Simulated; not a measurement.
# Ti3Ag: response to strain

Aim: deform Ti3Ag (equal xy, yz and zx engineering shear strains of +1 %) and compute stress, forces and field gradients with LAPW, PAW and all-electron datasets made for the crystal.

Computed with an electronic-structure code (DFT LDA, scalar-relativistic, unless a step's input says otherwise).

### 1 The structure to begin with

It takes space group P4/mmm (No. 123, tetragonal). Conventional cell: a = 4.187 Å, b = 4.187 Å, c = 3.950 Å, α = 90.00°, β = 90.00°, γ = 90.00°. Ti (site symmetry mmm) has 8 Ti at 2.88 to 2.96 Å and 4 Ag at 2.88 Å in its first shell of neighbours. Ti (site symmetry 4/mmm) is surrounded by 8 Ti at 2.88 Å and 4 Ag at 2.96 Å. Ag (site symmetry 4/mmm) is surrounded by 12 Ti at 2.88 to 2.96 Å.

Structure file:

```xyz
4
Lattice="4.1870 0.0000 0.0000 0.0000 4.1870 0.0000 0.0000 0.0000 3.9500" Properties=species:S:1:pos:R:3 pbc="T T T"
Ti    0.0000    2.0935    1.9750
Ti    2.0935    0.0000    1.9750
Ti    2.0935    2.0935    0.0000
Ag    0.0000    0.0000    0.0000
```

Atoms are numbered in the order of the input: Ti1, Ti2, Ti3, Ag4.

### 2 The deformed structure

Space group P4/mmm before, C2/m after.

### 3 Full-potential LAPW

input.yaml reads:

```yaml
crystal:
  lattice:
    - [4.187, 0.020935, 0.020935]
    - [0.020935, 4.187, 0.020935]
    - [0.01975, 0.01975, 3.95]
  atoms:
    - { symbol: Ti, position: [0.0, 0.5, 0.5] }
    - { symbol: Ti, position: [0.5, 0.0, 0.5] }
    - { symbol: Ti, position: [0.5, 0.5, 0.0] }
    - { symbol: Ag, position: [0.0, 0.0, 0.0] }
kpoints:
  mp_grid: { grid: [9, 9, 9] }
  band_path:
    path:
      - [0.0, 0.0, 0.0]
      - [0.4950862661, -0.4950862661, 0.0]
      - [-0.4950862661, -0.5049137339, 0.0]
      - [-0.5, -0.5, 0.0]
      - [0.0, 0.0, 0.0]
      - [-0.5, -0.5, -0.5]
      - [-0.4898777081, -0.5101222919, -0.5]
      - [0.4898777081, -0.4898777081, -0.5]
      - [0.0, 0.0, -0.5]
    npoints: 5
scf:
  occupations: { method: fermi_dirac, width: 0.08 }
hamiltonian:
  xc: lda
  pseudopotentials: { kind: all_electron, lapw: { basis_error: 0.0005 } }
output:
  forces: true
  stress: true
  eigenvalues: true
```

The run is started by

```console
dft run input.yaml --threads 1 --pin off --max-ram 4096MiB --backend cpu --events-out ev --progress --plain --runs-dir out
```

What it wrote (excerpt; [...] marks lines left out):

```text
LAPW: plane waves up to 8.119 Å⁻¹, error target 5.0e-4 eV per atom; small_component_spin mean_spin; Ti in spheres of 1.402 Å, 12 of its electrons in bands, Dirac shells []; Ag in spheres of 1.462 Å, 19 of its electrons in bands, Dirac shells []
[...]
Pseudopotentials: kind: all_electron
Pseudopotential: Ti, LAPW, valence charge 12, Koelling and Harmon's equation, gaussian nucleus
Pseudopotential: Ag, LAPW, valence charge 19, Koelling and Harmon's equation, gaussian nucleus
Functional definition: SPW92
[...]
Crystal: 4 atoms, lattice volume = 69.242 Å³
Basis set: ecut = 251.17437922175483 eV, 623 PW (Γ), exchange–correlation at level 2
Bands: 33, of which v1, the nominal top of the filled ones, is band 28 counted from 1 (27 counted from 0)
Symmetry: 4 space group operations
Space group: C2/m (ITA 12), of the structure as read, at distance tolerance 4.1e-5 Å
k-points: 205 of 729
[...]
SCF iter   1: F=—  HF=-214078.689566 eV  |F-HF|=—  |Δ(HF+E_count)|=         —  Δρ=5.14e-2  dr2=4.68e0  ethr=8.50e-3  ⟨swp⟩=2.0  Hψ=51250  notcnv=0
[...]
the basis was enlarged: its passes take 477.0 KiB over the memory plan, 1 of 1 planned eigensolver slots
[...]
SCF iter  14: F=-214075.931843 eV  HF=-214075.931843 eV  |F-HF|=9.26e-9  |Δ(HF+E_count)|=   8.32e-9  Δρ=1.97e-6  dr2=5.78e-9  ethr=1.11e-10  ⟨swp⟩=2.0  Hψ=21710  notcnv=0
[...]
NSCF: frozen V_eff on 41 k-points
SCF converged after 14 iterations
Free energy (F): -214075.931843 eV
[...]
E sigma→0 (E₀):  -214075.854088 eV
Entropy (-TS):   -0.155511 eV (-38.878 meV/atom)
Fermi energy:    14.636918 eV
[...]
--- Forces (eV/Å), atoms counted from 1 ---
  atom   1  Ti     0.00000000     0.00000000     0.00000000
  atom   2  Ti     0.00000000     0.00000000     0.00000000
  atom   3  Ti    -0.00000000    -0.00000000     0.00000000
  atom   4  Ag    -0.00000000    -0.00000000     0.00000000
[...]
--- Stress (GPa, compression-positive) ---
      -10.588415      -0.234903      -0.194219
       -0.234903     -10.588415      -0.194219
       -0.194219      -0.194219      -8.436173
  P = ⅓ Tr σ = -9.8710 GPa (-98.710 kbar)
--- Band table (eV; the first three rows and the last of 205) ---
[...]
```

It took 3.1 min on 1 thread of Arm Neoverse V2, shared host; peak memory 1.3 GiB.

Result: pressure -9.87 GPa; no gap.

### 4 Frozen-core PAW

input.yaml reads:

```yaml
crystal:
  lattice:
    - [4.187, 0.020935, 0.020935]
    - [0.020935, 4.187, 0.020935]
    - [0.01975, 0.01975, 3.95]
  atoms:
    - { symbol: Ti, position: [0.0, 0.5, 0.5] }
    - { symbol: Ti, position: [0.5, 0.0, 0.5] }
    - { symbol: Ti, position: [0.5, 0.5, 0.0] }
    - { symbol: Ag, position: [0.0, 0.0, 0.0] }
kpoints:
  mp_grid: { grid: [9, 9, 9] }
scf:
  occupations: { method: fermi_dirac, width: 0.08 }
hamiltonian:
  xc: lda
  pseudopotentials: { kind: paw }
output:
  forces: true
  stress: true
  eigenvalues: true
  efg: { contact_densities: true }
```

The run is started by

```console
dft run input.yaml --threads 1 --pin off --max-ram 4096MiB --backend cpu --events-out ev --progress --plain --runs-dir out
```

What it wrote (excerpt; [...] marks lines left out):

```text
Ag: output.efg is read without spin–orbit coupling, which moves field gradients at and beside such atoms by some per cent and up to a factor of two; PAW files take it under magnetization.noncollinear and magnetization.spin_orbit
[...]
Pseudopotentials: kind: paw
Pseudopotential: Ti, paw, valence charge 12, recommended cutoff 420 eV (normal)
Pseudopotential: Ag, paw, valence charge 19, recommended cutoff 420 eV (normal)
Functional definition: SPW92
[...]
Crystal: 4 atoms, lattice volume = 69.242 Å³
Basis set: ecut = 420 eV, 1337 PW (Γ)
Bands: 33, of which v1, the nominal top of the filled ones, is band 28 counted from 1 (27 counted from 0)
Symmetry: 4 space group operations
Space group: C2/m (ITA 12), of the structure as read, at distance tolerance 4.1e-5 Å
k-points: 205 of 729
[...]
--- Stress (GPa, compression-positive) ---
      -10.583976      -0.234748      -0.194933
       -0.234748     -10.583976      -0.194933
       -0.194933      -0.194933      -8.429756
  P = ⅓ Tr σ = -9.8659 GPa (-98.659 kbar)
--- PAW observables at the nuclei: V_zz in 10²¹ V/m², potentials from the cell's mean, atoms counted from 1 ---
  atom   1  Ti V_zz =    +0.180860   η = 0.7235   by run symmetry: allowed
            electrostatic potential = -2532.103632 V   contact ρ = 56423.523836 e/Å³
  atom   2  Ti V_zz =    +0.180860   η = 0.7235   by run symmetry: allowed
            electrostatic potential = -2532.103632 V   contact ρ = 56423.523836 e/Å³
  atom   3  Ti V_zz =    -1.055085   η = 0.1961   by run symmetry: allowed
            electrostatic potential = -2532.192462 V   contact ρ = 56423.812724 e/Å³
  atom   4  Ag V_zz =    +0.588998   η = 0.5719   by run symmetry: allowed
            electrostatic potential = -7478.554483 V   contact ρ = 944600.649158 e/Å³
--- Band table (eV; the first three rows and the last of 205) ---
[...]
```

It took 22 s on 1 thread of Arm Neoverse V2, shared host; peak memory 0.61 GiB.

In short: pressure -9.87 GPa; no gap; Vzz Ti1 0.18 (η = 0.72), Ti3 -1.06 (η = 0.20), Ag4 0.59 (η = 0.57) (10²¹ V/m²).

### 5 All-electron PAW on datasets made for the crystal

Changes to input.yaml since step 4:

```diff
@@ -16,3 +16,3 @@
   xc: lda
-  pseudopotentials: { kind: paw }
+  pseudopotentials: { kind: all_electron, datasets: crystal }
 output:
```

The run is started by

```console
dft run input.yaml --threads 1 --pin off --max-ram 4096MiB --backend cpu --events-out ev --progress --plain --runs-dir out
```

What it wrote (excerpt; [...] marks lines left out):

```text
[...]
band count auto-derived: 41 (N_el = 55.0; filled up to band 28; 33 by the electrons, moments and atoms)
Ag: output.efg is read without spin–orbit coupling, which moves field gradients at and beside such atoms by some per cent and up to a factor of two; PAW files take it under magnetization.noncollinear and magnetization.spin_orbit
[...]
Pseudopotentials: kind: all_electron
Pseudopotential: Ti, paw, valence charge 12, recommended cutoff 260 eV (normal), Koelling and Harmon's equation, gaussian nucleus
Pseudopotential: Ag, paw, valence charge 19, recommended cutoff 260 eV (normal), Koelling and Harmon's equation, gaussian nucleus
Functional definition: SPW92
[...]
Crystal: 4 atoms, lattice volume = 69.242 Å³
Basis set: ecut = 260 eV, 675 PW (Γ)
Bands: 41, of which v1, the nominal top of the filled ones, is band 28 counted from 1 (27 counted from 0)
Symmetry: 4 space group operations
[...]
--- Stress (GPa, compression-positive) ---
      -10.585326      -0.234972      -0.194359
       -0.234972     -10.585326      -0.194359
       -0.194359      -0.194359      -8.432268
  P = ⅓ Tr σ = -9.8676 GPa (-98.676 kbar)
--- PAW observables at the nuclei: V_zz in 10²¹ V/m², potentials from the cell's mean, atoms counted from 1 ---
  atom   1  Ti V_zz =    -0.231802   η = 0.6299   by run symmetry: allowed
            electrostatic potential = -2529.067788 V   contact ρ = 56470.042146 e/Å³
  atom   2  Ti V_zz =    -0.231802   η = 0.6299   by run symmetry: allowed
            electrostatic potential = -2529.067788 V   contact ρ = 56470.042146 e/Å³
  atom   3  Ti V_zz =    -1.176575   η = 0.1670   by run symmetry: allowed
            electrostatic potential = -2529.164272 V   contact ρ = 56470.324224 e/Å³
  atom   4  Ag V_zz =    +0.588499   η = 0.5754   by run symmetry: allowed
            electrostatic potential = -7474.492922 V   contact ρ = 944581.492995 e/Å³
--- Band table (eV; the first three rows and the last of 205) ---
[...]
```

Run time: 1.7 min. Hardware: 1 thread of Arm Neoverse V2, shared host; peak memory 1.4 GiB.

This run gives: pressure -9.87 GPa; no gap; Vzz Ti1 -0.23 (η = 0.63), Ti3 -1.18 (η = 0.17), Ag4 0.59 (η = 0.58) (10²¹ V/m²).

### 6 Stress and forces compared

Stress (GPa, compression positive):

```csv
method,xx,yy,zz,yz,xz,xy
LAPW,-10.59,-10.59,-8.44,-0.19,-0.19,-0.23
PAW,-10.58,-10.58,-8.43,-0.19,-0.19,-0.23
crystal datasets,-10.59,-10.59,-8.43,-0.19,-0.19,-0.23
```

```
          method  pressure (GPa)  Vzz Ti1 (10²¹ V/m²)  Vzz Ti3 (10²¹ V/m²)  Vzz Ag4 (10²¹ V/m²)  SCF cycles, by the record's count
            LAPW           -9.87                    –                    –                    –                                 14
             PAW           -9.87                 0.18                -1.06                 0.59                                  7
crystal datasets           -9.87                -0.23                -1.18                 0.59                                 14
```

### 7 Outcome

```
                                 quantity                                              value
                                 pressure  LAPW -9.87, PAW -9.87, crystal datasets -9.87 GPa
largest shear or deviatoric stress (LAPW)                                           1.43 GPa
```

The largest part of the stress beyond the pressure is 1.43 GPa in size, in the zz component; the atoms are carried along and not relaxed. No run of the undeformed cell stands beside it, so pressure and stress hold what the given cell had before the change, as far as its symmetry allows. PAW: stress within 0.01 GPa of LAPW. Crystal datasets: stress within 0.01 GPa of LAPW.
